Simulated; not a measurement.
# MgBe13: one candidate structure, part 3 of 3

Where does MgBe13 go from the start given, structure listed in a database for this formula (Fm-3c, No. 226)?

DFT PBE, scalar-relativistic, plane waves, PAW. Earlier steps stand in the parts before.

### 4 Changing settings: mp_grid.grid [9, 9, 9]

File input.yaml:

```yaml
crystal:
  lattice:
    - [0.0, 5.0437581804, 5.0437581804]
    - [5.0437581804, 0.0, 5.0437581804]
    - [5.0437581804, 5.0437581804, 0.0]
  atoms:
    - { symbol: Mg, position: [0.25, 0.25, 0.25] }
    - { symbol: Mg, position: [0.75, 0.75, 0.75] }
    - { symbol: Be, position: [0.0, 0.0, 0.0] }
    - { symbol: Be, position: [0.5, 0.5, 0.5] }
    - { symbol: Be, position: [0.0652824395, 0.2902470681, 0.9347175605] }
    - { symbol: Be, position: [0.7902470681, 0.5652824395, 0.4347175605] }
    - { symbol: Be, position: [0.5652824395, 0.7902470681, 0.2097529319] }
    - { symbol: Be, position: [0.2097529319, 0.5652824395, 0.7902470681] }
    - { symbol: Be, position: [0.7902470681, 0.4347175605, 0.2097529319] }
    - { symbol: Be, position: [0.5652824395, 0.4347175605, 0.7902470681] }
    - { symbol: Be, position: [0.2097529319, 0.7902470681, 0.4347175605] }
    - { symbol: Be, position: [0.9347175605, 0.0652824395, 0.2902470681] }
    - { symbol: Be, position: [0.2902470681, 0.9347175605, 0.0652824395] }
    - { symbol: Be, position: [0.0652824395, 0.7097529319, 0.2902470681] }
    - { symbol: Be, position: [0.0652824395, 0.9347175605, 0.7097529319] }
    - { symbol: Be, position: [0.2902470681, 0.7097529319, 0.9347175605] }
    - { symbol: Be, position: [0.7097529319, 0.0652824395, 0.9347175605] }
    - { symbol: Be, position: [0.7097529319, 0.2902470681, 0.0652824395] }
    - { symbol: Be, position: [0.9347175605, 0.2902470681, 0.7097529319] }
    - { symbol: Be, position: [0.4347175605, 0.7902470681, 0.5652824395] }
    - { symbol: Be, position: [0.4347175605, 0.2097529319, 0.7902470681] }
    - { symbol: Be, position: [0.7902470681, 0.2097529319, 0.5652824395] }
    - { symbol: Be, position: [0.4347175605, 0.5652824395, 0.2097529319] }
    - { symbol: Be, position: [0.2097529319, 0.4347175605, 0.5652824395] }
    - { symbol: Be, position: [0.5652824395, 0.2097529319, 0.4347175605] }
    - { symbol: Be, position: [0.2902470681, 0.0652824395, 0.7097529319] }
    - { symbol: Be, position: [0.9347175605, 0.7097529319, 0.0652824395] }
    - { symbol: Be, position: [0.7097529319, 0.9347175605, 0.2902470681] }
basis:
  ecutwfc: 420
kpoints:
  mp_grid: { grid: [9, 9, 9] }
hamiltonian:
  xc: pbe
scf:
  occupations: { method: gaussian, width: 0.1 }
output:
  forces: true
  eigenvalues: true
  stress: true
```

Run with:

```
dft run input.yaml --threads 1 --pin off --max-ram 2560MiB --backend cpu --events-out ev --progress --plain --runs-dir out
```

Standard output, cut to the lines that bear on the results:

```text
Warning: RAYON_NUM_THREADS=1 ignored (pool sized by the plan → 1); use --threads N
[...]
Pseudopotentials: kind: paw
Pseudopotential: Mg, paw, valence charge 10, recommended cutoff 420 eV (normal), Mg.paw
Pseudopotential: Be, paw, valence charge 2, recommended cutoff 420 eV (normal), Be.paw
Functional definition: PBE
[...]
Crystal: 28 atoms, lattice volume = 256.621 Å³
[...]
  atom   5  Be    -0.00959776    -0.00000000    -0.00704761
  atom   6  Be     0.00000000    -0.00959776    -0.00704761
  atom   7  Be    -0.00000000     0.00959776    -0.00704761
  atom   8  Be    -0.00704761    -0.00000000     0.00959776
[...]
--- Stress (GPa, compression-positive) ---
       -0.026784       0.000000       0.000000
       -0.000000      -0.026784       0.000000
       -0.000000      -0.000000      -0.026784
  P = ⅓ Tr σ = -0.0268 GPa (-0.268 kbar)
--- Band table (eV; the first three rows and the last of 35) ---
[...]
```

Wall time 42 s (1 thread of Arm Neoverse V1, shared host); peak memory 0.72 GiB.

```
    run     ending  energy change  pressure (GPa)  gap (eV)  force (eV/Å)  cycles  time
 step 3  converged              0             0.0      0.00          0.00       -  83 s
variant  converged  +0.1 meV/atom             0.0      0.00          0.01       6  42 s
```

Changing the k-point mesh leaves the energy as it was (+0.1 meV/atom).

### 5 Results

What follows sums up all 3 parts. Changes of volume or cell count from the first structure of part 1.

Formation energies count from the elements, computed with the same settings in runs not shown here.

```
                          quantity                                                                         value
               cell (conventional)  a = 10.088 Å, b = 10.088 Å, c = 10.088 Å, α = 90.00°, β = 90.00°, γ = 90.00°
                       space group                                                               Fm-3c (No. 226)
                            volume                                                                  9.17 Å³/atom
                   gap on the mesh                                                                  none (metal)
formation energy from the elements                                                                +0.001 eV/atom
```

The space group stayed Fm-3c, and from the first guess the volume went from 9.19 to 9.17 Å³/atom. Its formation energy is near zero.
